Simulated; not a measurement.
# CHGe (doublet): PBE, r2SCAN, PBE0, B3LYP, wB97M-V, B2PLYP, RPA-PBE over vertical spin and charge gaps, cc-pVTZ, part 2 of 3

Gaussian basis; cc-pVTZ, all electrons in the functionals, frozen cores in the correlation of double hybrids and RPA. Earlier steps stand in the parts before.

### Step 15. B3LYP, charge 0, quartet

The input, in.yaml:

```yaml
crystal:
  periodic: [false, false, false]
  atoms:
    - {symbol: Ge, position_ang: [0.000000, 0.000000, 0.080265]}
    - {symbol: C, position_ang: [0.000000, 0.000000, -1.701841]}
    - {symbol: H, position_ang: [0.000000, 0.000000, 1.621576]}
basis:
  gaussian: {orbitals: cc-pVTZ}
magnetization: {spin_polarized: true, initial_magnetization: 3}
hamiltonian: {xc: {name: B3LYP}}
```

The run is started by

```
$ dft run in.yaml --threads 1 --pin off --events-out ev --progress --plain --max-ram 4096MiB --backend cpu
```

Output (excerpt; [...] marks lines left out):

```text
Functional definition: B3LYP
  name "B3LYP"
  cite "Stephens, Devlin, Chabalowski & Frisch, J. Phys. Chem. 98, 11623 (1994) doi:10.1021/j100096a001"
  cite "Becke, Phys. Rev. A 38, 3098 (1988) doi:10.1103/PhysRevA.38.3098"
  cite "Lee, Yang & Parr, Phys. Rev. B 37, 785 (1988) doi:10.1103/PhysRevB.37.785"
  cite "Vosko, Wilk & Nusair, Can. J. Phys. 58, 1200 (1980) doi:10.1139/p80-159"
[...]
638 factors; their error is unknown
[...]
mean field -57565.52339900 eV, -2115.4939656000 hartree, gradient 1.9e-5 eV, S^2 3.759375; 7 other end points of the search recorded, 0 dependent functions left out
reference -57565.52358488 eV, -2115.4939724310 hartree; 21, 18 occupied and 66, 69 virtual orbitals, 638 factors
Total energy: -57565.52358488 eV, -2115.4939724310 hartree
```

Run time: 9 s. Hardware: 1 thread of AMD EPYC 7R13, shared host.

From the report: ⟨S²⟩ of the determinant 3.759 (pure quartet: 3.75).

From charge 0, doublet: +2.249 eV.

### Step 16. B3LYP, charge 1, singlet

Edit in.yaml of step 15 so:

```diff
@@ -8,3 +8,4 @@
   gaussian: {orbitals: cc-pVTZ}
-magnetization: {spin_polarized: true, initial_magnetization: 3}
+total_charge: 1
+magnetization: {spin_polarized: true, initial_magnetization: 0}
 hamiltonian: {xc: {name: B3LYP}}
```

Same command.

Output (excerpt; [...] marks lines left out):

```text
Functional definition: B3LYP
  name "B3LYP"
  cite "Stephens, Devlin, Chabalowski & Frisch, J. Phys. Chem. 98, 11623 (1994) doi:10.1021/j100096a001"
  cite "Becke, Phys. Rev. A 38, 3098 (1988) doi:10.1103/PhysRevA.38.3098"
  cite "Lee, Yang & Parr, Phys. Rev. B 37, 785 (1988) doi:10.1103/PhysRevB.37.785"
  cite "Vosko, Wilk & Nusair, Can. J. Phys. 58, 1200 (1980) doi:10.1139/p80-159"
[...]
638 factors; their error is unknown
[...]
mean field -57558.64490933 eV, -2115.2411857670 hartree, gradient 1.9e-5 eV, S^2 1.003747; 7 other end points of the search recorded, 0 dependent functions left out
reference -57558.64511456 eV, -2115.2411933091 hartree; 19, 19 occupied and 68, 68 virtual orbitals, 638 factors
Total energy: -57558.64511456 eV, -2115.2411933091 hartree
```

Wall time 9 s (1 thread of AMD EPYC 7R13, shared host).

From the report: ⟨S²⟩ of the determinant 1.004 (pure singlet: 0.00). The determinant is far from a pure spin state, so its energy mixes those of several spin states (harmless only where they are near-degenerate, as at dissociation).

From charge 0, doublet: +9.128 eV.

### Step 17. B3LYP, charge 1, triplet

Edit in.yaml of step 16 so:

```diff
@@ -9,3 +9,3 @@
 total_charge: 1
-magnetization: {spin_polarized: true, initial_magnetization: 0}
+magnetization: {spin_polarized: true, initial_magnetization: 2}
 hamiltonian: {xc: {name: B3LYP}}
```

The command is unchanged.

Output (excerpt; [...] marks lines left out):

```text
Functional definition: B3LYP
  name "B3LYP"
  cite "Stephens, Devlin, Chabalowski & Frisch, J. Phys. Chem. 98, 11623 (1994) doi:10.1021/j100096a001"
  cite "Becke, Phys. Rev. A 38, 3098 (1988) doi:10.1103/PhysRevA.38.3098"
  cite "Lee, Yang & Parr, Phys. Rev. B 37, 785 (1988) doi:10.1103/PhysRevB.37.785"
  cite "Vosko, Wilk & Nusair, Can. J. Phys. 58, 1200 (1980) doi:10.1139/p80-159"
[...]
638 factors; their error is unknown
[...]
mean field -57558.87787237 eV, -2115.2497470010 hartree, gradient 5.8e-5 eV, S^2 2.003963; 1 other end points of the search recorded, 0 dependent functions left out
reference -57558.87808021 eV, -2115.2497546389 hartree; 20, 18 occupied and 67, 69 virtual orbitals, 638 factors
Total energy: -57558.87808021 eV, -2115.2497546389 hartree
```

Run time: 1.9 s. Hardware: 1 thread of AMD EPYC 7R13, shared host.

From the report: ⟨S²⟩ of the determinant 2.004 (pure triplet: 2.00).

From charge 0, doublet: +8.895 eV.

### Step 18. wB97M-V, charge 0, doublet

Edit in.yaml of step 17 so:

```diff
@@ -8,4 +8,4 @@
   gaussian: {orbitals: cc-pVTZ}
-total_charge: 1
-magnetization: {spin_polarized: true, initial_magnetization: 2}
-hamiltonian: {xc: {name: B3LYP}}
+magnetization: {spin_polarized: true, initial_magnetization: 1}
+hamiltonian: {xc: {name: wB97M-V}}
+output: {forces: true, orbitals: {seedname: orbitals}}
```

The command is unchanged.

Output:

```text
Functional definition: wB97M-V
  name "wB97M-V"
  cite "Mardirossian & Head-Gordon, J. Chem. Phys. 144, 214110 (2016) doi:10.1063/1.4952647"
  cite "Becke, J. Chem. Phys. 107, 8554 (1997) doi:10.1063/1.475007"
  cite "Vydrov & Van Voorhis, J. Chem. Phys. 133, 244103 (2010) doi:10.1063/1.3521275"
  # Of w^i u^j: cxij and so on, Table III.
  parameter omega = 0.3/bohr
  parameter cx = 0.15
  parameter cx01 = 1.007
  parameter cx10 = 0.259
  parameter css00 = 0.443
  parameter css04 = -1.437
  parameter css10 = -4.535
  parameter css20 = -3.390
  parameter css43 = 4.278
  parameter cos00 = 1.000
  parameter cos10 = 1.358
  parameter cos20 = 2.924
  parameter cos21 = -8.812
  parameter cos60 = -1.390
  parameter cos61 = 9.142
  parameter b = 6.0
  parameter c = 0.01
  gx(w, u) = 1 - cx + cx01*u + cx10*w
  gss(w, u) = css00 + css04*u^4 + css10*w + css20*w^2 + css43*w^4*u^3
  gos(w, u) = cos00 + cos10*w + (cos20 + cos21*u)*w^2 + (cos60 + cos61*u)*w^6
  exchange = spin_sum(e_x_unif_sr(omega)*gx(b97_w, b97_u_x)) + cx*exact_x_sr(omega) + exact_x_lr(omega)
  correlation = spin_sum(e_c_pw_mod_same_spin*gss(b97_w, b97_u_same))
      + integral(e_c_pw_mod_opposite_spin*gos(b97_w_opposite, b97_u_opposite)) + vv10(b, c)
631 factors; their error is unknown
130 factors; integrals over basis functions are off by at most 1.2e-4 eV
mean field evaluation 1: about -57558.6201 eV, gradient 2.6e1 eV
mean field evaluation 2: about -57551.5391 eV, gradient 4.1e1 eV
mean field evaluation 4: about -57562.5344 eV, gradient 7.2e-1 eV
mean field evaluation 8: about -57562.6700 eV, gradient 1.7e-1 eV
mean field evaluation 16: about -57562.6714 eV, gradient 1.6e-3 eV
mean field evaluation 32: about -57562.6415 eV, gradient 5.2e-1 eV
mean field -57562.67137913 eV, -2115.3891558031 hartree, gradient 9.4e-6 eV, S^2 0.765217; 3 other end points of the search recorded, 0 dependent functions left out
the calculation of the forces begins
reference -57562.67141379 eV, -2115.3891570767 hartree; 20, 19 occupied and 67, 68 virtual orbitals, 631 factors
Total energy: -57562.67141379 eV, -2115.3891570767 hartree
Atom 0 at     0.000000     0.000000     0.080265 Å, force     0.000000    -0.000000    -0.023784 eV/Å
Atom 1 at     0.000000     0.000000    -1.701841 Å, force     0.000000    -0.000000     0.307016 eV/Å
Atom 2 at     0.000000     0.000000     1.621576 Å, force    -0.000000     0.000000    -0.283231 eV/Å
Dipole moment:     0.000000    -0.000000     0.767587 e Å
```

Run time: 17 s. Hardware: 1 thread of AMD EPYC 7R13, shared host; peak memory 0.35 GiB.

From the report: ⟨S²⟩ of the determinant 0.765 (pure doublet: 0.75).

### Step 19. wB97M-V, charge 0, quartet

Edit in.yaml of step 18 so:

```diff
@@ -8,4 +8,4 @@
   gaussian: {orbitals: cc-pVTZ}
-magnetization: {spin_polarized: true, initial_magnetization: 1}
+magnetization: {spin_polarized: true, initial_magnetization: 3}
 hamiltonian: {xc: {name: wB97M-V}}
-output: {forces: true, orbitals: {seedname: orbitals}}
+output: {orbitals: {seedname: orbitals}}
```

Same command.

Output (excerpt; [...] marks lines left out):

```text
Functional definition: wB97M-V
  name "wB97M-V"
  cite "Mardirossian & Head-Gordon, J. Chem. Phys. 144, 214110 (2016) doi:10.1063/1.4952647"
  cite "Becke, J. Chem. Phys. 107, 8554 (1997) doi:10.1063/1.475007"
  cite "Vydrov & Van Voorhis, J. Chem. Phys. 133, 244103 (2010) doi:10.1063/1.3521275"
  # Of w^i u^j: cxij and so on, Table III.
[...]
  gx(w, u) = 1 - cx + cx01*u + cx10*w
[...]
      + integral(e_c_pw_mod_opposite_spin*gos(b97_w_opposite, b97_u_opposite)) + vv10(b, c)
631 factors; their error is unknown
130 factors; integrals over basis functions are off by at most 1.2e-4 eV
[...]
mean field -57560.50025339 eV, -2115.3093684035 hartree, gradient 4.3e-6 eV, S^2 3.758017; 5 other end points of the search recorded, 0 dependent functions left out
reference -57560.50028720 eV, -2115.3093696460 hartree; 21, 18 occupied and 66, 69 virtual orbitals, 631 factors
Total energy: -57560.50028720 eV, -2115.3093696460 hartree
```

Run time: 29 s. Hardware: 1 thread of AMD EPYC 7R13, shared host; peak memory 0.34 GiB.

From the report: ⟨S²⟩ of the determinant 3.758 (pure quartet: 3.75).

From charge 0, doublet: +2.171 eV.

### Step 20. wB97M-V, charge 1, singlet

Edit in.yaml of step 19 so:

```diff
@@ -8,4 +8,5 @@
   gaussian: {orbitals: cc-pVTZ}
-magnetization: {spin_polarized: true, initial_magnetization: 3}
+total_charge: 1
+magnetization: {spin_polarized: true, initial_magnetization: 0}
 hamiltonian: {xc: {name: wB97M-V}}
-output: {orbitals: {seedname: orbitals}}
+output: {forces: true, orbitals: {seedname: orbitals}}
```

The command is unchanged.

Output:

```text
Functional definition: wB97M-V
  name "wB97M-V"
  cite "Mardirossian & Head-Gordon, J. Chem. Phys. 144, 214110 (2016) doi:10.1063/1.4952647"
  cite "Becke, J. Chem. Phys. 107, 8554 (1997) doi:10.1063/1.475007"
  cite "Vydrov & Van Voorhis, J. Chem. Phys. 133, 244103 (2010) doi:10.1063/1.3521275"
  # Of w^i u^j: cxij and so on, Table III.
  parameter omega = 0.3/bohr
  parameter cx = 0.15
  parameter cx01 = 1.007
  parameter cx10 = 0.259
  parameter css00 = 0.443
  parameter css04 = -1.437
  parameter css10 = -4.535
  parameter css20 = -3.390
  parameter css43 = 4.278
  parameter cos00 = 1.000
  parameter cos10 = 1.358
  parameter cos20 = 2.924
  parameter cos21 = -8.812
  parameter cos60 = -1.390
  parameter cos61 = 9.142
  parameter b = 6.0
  parameter c = 0.01
  gx(w, u) = 1 - cx + cx01*u + cx10*w
  gss(w, u) = css00 + css04*u^4 + css10*w + css20*w^2 + css43*w^4*u^3
  gos(w, u) = cos00 + cos10*w + (cos20 + cos21*u)*w^2 + (cos60 + cos61*u)*w^6
  exchange = spin_sum(e_x_unif_sr(omega)*gx(b97_w, b97_u_x)) + cx*exact_x_sr(omega) + exact_x_lr(omega)
  correlation = spin_sum(e_c_pw_mod_same_spin*gss(b97_w, b97_u_same))
      + integral(e_c_pw_mod_opposite_spin*gos(b97_w_opposite, b97_u_opposite)) + vv10(b, c)
631 factors; their error is unknown
130 factors; integrals over basis functions are off by at most 1.2e-4 eV
mean field evaluation 1: about -57547.5152 eV, gradient 3.0e1 eV
mean field evaluation 2: about -57542.8414 eV, gradient 3.8e1 eV
mean field evaluation 4: about -57552.8865 eV, gradient 9.9e-1 eV
mean field evaluation 8: about -57552.8959 eV, gradient 4.0e-2 eV
mean field evaluation 16: about -57553.1109 eV, gradient 6.3e-1 eV
mean field evaluation 32: about -57553.0489 eV, gradient 3.1e-2 eV
mean field evaluation 64: about -57553.0165 eV, gradient 1.5e-1 eV
mean field -57553.59322151 eV, -2115.0555396638 hartree, gradient 1.6e-5 eV, S^2 1.001816; 7 other end points of the search recorded, 0 dependent functions left out
the calculation of the forces begins
reference -57553.59325779 eV, -2115.0555409971 hartree; 19, 19 occupied and 68, 68 virtual orbitals, 631 factors
Total energy: -57553.59325779 eV, -2115.0555409971 hartree
Atom 0 at     0.000000     0.000000     0.080265 Å, force     0.000000    -0.000000     2.723814 eV/Å
Atom 1 at     0.000000     0.000000    -1.701841 Å, force     0.000000    -0.000000    -2.423230 eV/Å
Atom 2 at     0.000000     0.000000     1.621576 Å, force    -0.000000     0.000000    -0.300584 eV/Å
Dipole moment:     0.000000    -0.000000     0.503922 e Å
```

Wall time 31 s (1 thread of AMD EPYC 7R13, shared host); peak memory 0.33 GiB.

From the report: ⟨S²⟩ of the determinant 1.002 (pure singlet: 0.00). The determinant is far from a pure spin state, so its energy mixes those of several spin states (harmless only where they are near-degenerate, as at dissociation).

From charge 0, doublet: +9.078 eV.

### Step 21. wB97M-V, charge 1, triplet

Edit in.yaml of step 20 so:

```diff
@@ -9,3 +9,3 @@
 total_charge: 1
-magnetization: {spin_polarized: true, initial_magnetization: 0}
+magnetization: {spin_polarized: true, initial_magnetization: 2}
 hamiltonian: {xc: {name: wB97M-V}}
```

The command is unchanged.

Output:

```text
Functional definition: wB97M-V
  name "wB97M-V"
  cite "Mardirossian & Head-Gordon, J. Chem. Phys. 144, 214110 (2016) doi:10.1063/1.4952647"
  cite "Becke, J. Chem. Phys. 107, 8554 (1997) doi:10.1063/1.475007"
  cite "Vydrov & Van Voorhis, J. Chem. Phys. 133, 244103 (2010) doi:10.1063/1.3521275"
  # Of w^i u^j: cxij and so on, Table III.
  parameter omega = 0.3/bohr
  parameter cx = 0.15
  parameter cx01 = 1.007
  parameter cx10 = 0.259
  parameter css00 = 0.443
  parameter css04 = -1.437
  parameter css10 = -4.535
  parameter css20 = -3.390
  parameter css43 = 4.278
  parameter cos00 = 1.000
  parameter cos10 = 1.358
  parameter cos20 = 2.924
  parameter cos21 = -8.812
  parameter cos60 = -1.390
  parameter cos61 = 9.142
  parameter b = 6.0
  parameter c = 0.01
  gx(w, u) = 1 - cx + cx01*u + cx10*w
  gss(w, u) = css00 + css04*u^4 + css10*w + css20*w^2 + css43*w^4*u^3
  gos(w, u) = cos00 + cos10*w + (cos20 + cos21*u)*w^2 + (cos60 + cos61*u)*w^6
  exchange = spin_sum(e_x_unif_sr(omega)*gx(b97_w, b97_u_x)) + cx*exact_x_sr(omega) + exact_x_lr(omega)
  correlation = spin_sum(e_c_pw_mod_same_spin*gss(b97_w, b97_u_same))
      + integral(e_c_pw_mod_opposite_spin*gos(b97_w_opposite, b97_u_opposite)) + vv10(b, c)
631 factors; their error is unknown
130 factors; integrals over basis functions are off by at most 1.2e-4 eV
mean field evaluation 1: about -57548.7560 eV, gradient 2.9e1 eV
mean field evaluation 2: about -57545.0394 eV, gradient 3.6e1 eV
mean field evaluation 4: about -57553.8419 eV, gradient 9.9e-1 eV
mean field evaluation 8: about -57553.8513 eV, gradient 5.2e-2 eV
mean field evaluation 16: about -57553.9731 eV, gradient 2.8e-4 eV
mean field -57553.97309791 eV, -2115.0694998639 hartree, gradient 6.7e-5 eV, S^2 2.003621; 1 other end points of the search recorded, 0 dependent functions left out
the calculation of the forces begins
reference -57553.97313382 eV, -2115.0695011839 hartree; 20, 18 occupied and 67, 69 virtual orbitals, 631 factors
Total energy: -57553.97313382 eV, -2115.0695011839 hartree
Atom 0 at     0.000000     0.000000     0.080265 Å, force     0.000000    -0.000000     2.646351 eV/Å
Atom 1 at     0.000000     0.000000    -1.701841 Å, force     0.000000    -0.000000    -2.406978 eV/Å
Atom 2 at     0.000000     0.000000     1.621576 Å, force    -0.000000     0.000000    -0.239372 eV/Å
Dipole moment:     0.000000    -0.000000     0.527870 e Å
```

Run time: 7 s. Hardware: 1 thread of AMD EPYC 7R13, shared host; peak memory 0.28 GiB.

From the report: ⟨S²⟩ of the determinant 2.004 (pure triplet: 2.00).

From charge 0, doublet: +8.698 eV.

### Step 22. B2PLYP, charge 0, doublet

The input, in.yaml:

```yaml
crystal:
  periodic: [false, false, false]
  atoms:
    - {symbol: Ge, position_ang: [0.000000, 0.000000, 0.080265]}
    - {symbol: C, position_ang: [0.000000, 0.000000, -1.701841]}
    - {symbol: H, position_ang: [0.000000, 0.000000, 1.621576]}
basis:
  gaussian: {orbitals: cc-pVTZ}
magnetization: {spin_polarized: true, initial_magnetization: 1}
hamiltonian: {xc: {name: B2PLYP}}
correlation: {electrons: outside_noble_gas}
```

Launched as before.

Output (excerpt; [...] marks lines left out):

```text
Functional definition: B2PLYP
  name "B2PLYP"
  cite "Grimme, J. Chem. Phys. 124, 034108 (2006) doi:10.1063/1.2148954"
  cite "Becke, Phys. Rev. A 38, 3098 (1988) doi:10.1103/PhysRevA.38.3098"
  cite "Lee, Yang & Parr, Phys. Rev. B 37, 785 (1988) doi:10.1103/PhysRevB.37.785"
[...]
540 factors; integrals over basis functions are off by at most 1.1e-3 eV
[...]
mean field -57551.93503408 eV, -2114.9946023997 hartree, gradient 2.8e-6 eV, S^2 0.871739; 6 other end points of the search recorded, 0 dependent functions left out
15 core orbitals not correlated: weight in the atoms' cores, before any rotation towards them, 0.998 or more for the frozen orbitals, at most 0.002 for the correlated occupied ones
reference -57551.93515339 eV, -2114.9946067844 hartree; 5, 4 occupied and 67, 68 virtual orbitals, 540 factors
second order -8.65504231 eV of doubles, -0.00000000 eV of singles
Total energy: -57554.27201482 eV, -2115.0804848577 hartree
```

It took 7 s on 1 thread of AMD EPYC 7R13, shared host.

From the report: ⟨S²⟩ of the determinant 0.872 (pure doublet: 0.75).

### Step 23. B2PLYP, charge 0, quartet

Edit in.yaml of step 22 so:

```diff
@@ -8,3 +8,3 @@
   gaussian: {orbitals: cc-pVTZ}
-magnetization: {spin_polarized: true, initial_magnetization: 1}
+magnetization: {spin_polarized: true, initial_magnetization: 3}
 hamiltonian: {xc: {name: B2PLYP}}
```

The command is unchanged.

Output (excerpt; [...] marks lines left out):

```text
Functional definition: B2PLYP
  name "B2PLYP"
  cite "Grimme, J. Chem. Phys. 124, 034108 (2006) doi:10.1063/1.2148954"
  cite "Becke, Phys. Rev. A 38, 3098 (1988) doi:10.1103/PhysRevA.38.3098"
  cite "Lee, Yang & Parr, Phys. Rev. B 37, 785 (1988) doi:10.1103/PhysRevB.37.785"
[...]
540 factors; integrals over basis functions are off by at most 1.1e-3 eV
[...]
mean field -57550.17003270 eV, -2114.9297397953 hartree, gradient 1.1e-6 eV, S^2 3.770106; 7 other end points of the search recorded, 0 dependent functions left out
15 core orbitals not correlated: weight in the atoms' cores, before any rotation towards them, 0.997 or more for the frozen orbitals, at most 0.002 for the correlated occupied ones
reference -57550.17015028 eV, -2114.9297441164 hartree; 6, 3 occupied and 66, 69 virtual orbitals, 540 factors
second order -6.50073157 eV of doubles, -0.00000000 eV of singles
Total energy: -57551.92534780 eV, -2114.9942464357 hartree
```

Wall time 11 s (1 thread of AMD EPYC 7R13, shared host).

From the report: ⟨S²⟩ of the determinant 3.770 (pure quartet: 3.75).

From charge 0, doublet: +2.347 eV.

### Step 24. B2PLYP, charge 1, singlet

Edit in.yaml of step 23 so:

```diff
@@ -8,3 +8,4 @@
   gaussian: {orbitals: cc-pVTZ}
-magnetization: {spin_polarized: true, initial_magnetization: 3}
+total_charge: 1
+magnetization: {spin_polarized: true, initial_magnetization: 0}
 hamiltonian: {xc: {name: B2PLYP}}
```

The command is unchanged.

Output (excerpt; [...] marks lines left out):

```text
Functional definition: B2PLYP
  name "B2PLYP"
  cite "Grimme, J. Chem. Phys. 124, 034108 (2006) doi:10.1063/1.2148954"
  cite "Becke, Phys. Rev. A 38, 3098 (1988) doi:10.1103/PhysRevA.38.3098"
  cite "Lee, Yang & Parr, Phys. Rev. B 37, 785 (1988) doi:10.1103/PhysRevB.37.785"
[...]
540 factors; integrals over basis functions are off by at most 1.1e-3 eV
[...]
mean field -57543.36369180 eV, -2114.6796113809 hartree, gradient 1.8e-6 eV, S^2 1.006212; 9 other end points of the search recorded, 0 dependent functions left out
15 core orbitals not correlated: weight in the atoms' cores, before any rotation towards them, 0.997 or more for the frozen orbitals, at most 0.002 for the correlated occupied ones
reference -57543.36382148 eV, -2114.6796161467 hartree; 4, 4 occupied and 68, 68 virtual orbitals, 540 factors
second order -6.67565491 eV of doubles, -0.00000000 eV of singles
Total energy: -57545.16624831 eV, -2114.7458541108 hartree
```

Run time: 12 s. Hardware: 1 thread of AMD EPYC 7R13, shared host.

From the report: ⟨S²⟩ of the determinant 1.006 (pure singlet: 0.00). The determinant is far from a pure spin state, so its energy mixes those of several spin states (harmless only where they are near-degenerate, as at dissociation).

From charge 0, doublet: +9.106 eV.

### Step 25. B2PLYP, charge 1, triplet

Edit in.yaml of step 24 so:

```diff
@@ -9,3 +9,3 @@
 total_charge: 1
-magnetization: {spin_polarized: true, initial_magnetization: 0}
+magnetization: {spin_polarized: true, initial_magnetization: 2}
 hamiltonian: {xc: {name: B2PLYP}}
```

The command is unchanged.

Output (excerpt; [...] marks lines left out):

```text
Functional definition: B2PLYP
  name "B2PLYP"
  cite "Grimme, J. Chem. Phys. 124, 034108 (2006) doi:10.1063/1.2148954"
  cite "Becke, Phys. Rev. A 38, 3098 (1988) doi:10.1103/PhysRevA.38.3098"
  cite "Lee, Yang & Parr, Phys. Rev. B 37, 785 (1988) doi:10.1103/PhysRevB.37.785"
[...]
540 factors; integrals over basis functions are off by at most 1.1e-3 eV
[...]
mean field -57543.63637898 eV, -2114.6896324499 hartree, gradient 8.7e-6 eV, S^2 2.006924; 2 other end points of the search recorded, 0 dependent functions left out
15 core orbitals not correlated: weight in the atoms' cores, before any rotation towards them, 0.997 or more for the frozen orbitals, at most 0.002 for the correlated occupied ones
reference -57543.63651028 eV, -2114.6896372750 hartree; 5, 3 occupied and 67, 69 virtual orbitals, 540 factors
second order -6.61158321 eV of doubles, -0.00000000 eV of singles
Total energy: -57545.42163774 eV, -2114.7552394994 hartree
```

Run time: 3.5 s. Hardware: 1 thread of AMD EPYC 7R13, shared host.

From the report: ⟨S²⟩ of the determinant 2.007 (pure triplet: 2.00).

From charge 0, doublet: +8.850 eV.

### Step 26. RPA-PBE, charge 0, doublet

The input, in.yaml:

```yaml
crystal:
  periodic: [false, false, false]
  atoms:
    - {symbol: Ge, position_ang: [0.000000, 0.000000, 0.080265]}
    - {symbol: C, position_ang: [0.000000, 0.000000, -1.701841]}
    - {symbol: H, position_ang: [0.000000, 0.000000, 1.621576]}
basis:
  gaussian: {orbitals: cc-pVTZ}
magnetization: {spin_polarized: true, initial_magnetization: 1}
hamiltonian: {xc: {name: PBE}}
correlation: {method: rpa, electrons: outside_noble_gas}
```

Launched as before.

Output (excerpt; [...] marks lines left out):

```text
Functional definition: PBE
  name "PBE"
  cite "Perdew, Burke & Ernzerhof, Phys. Rev. Lett. 77, 3865 (1996) doi:10.1103/PhysRevLett.77.3865"
  parent pbe
[...]
540 factors; integrals over basis functions are off by at most 1.1e-3 eV
[...]
mean field -57556.67830052 eV, -2115.1689142263 hartree, gradient 2.6e-6 eV, S^2 0.753182; 8 other end points of the search recorded, 0 dependent functions left out
15 core orbitals not correlated: weight in the atoms' cores, before any rotation towards them, 0.997 or more for the frozen orbitals, at most 0.003 for the correlated occupied ones
reference -57513.76056119 eV, -2113.5917163967 hartree; 5, 4 occupied and 67, 68 virtual orbitals, 540 factors
Total energy: -57525.78871001 eV, -2114.0337427129 hartree
```

Run time: 6 s. Hardware: 1 thread of AMD EPYC 7R13, shared host.

From the report: ⟨S²⟩ of the determinant 0.753 (pure doublet: 0.75).

(Continued in part 3 of 3.)
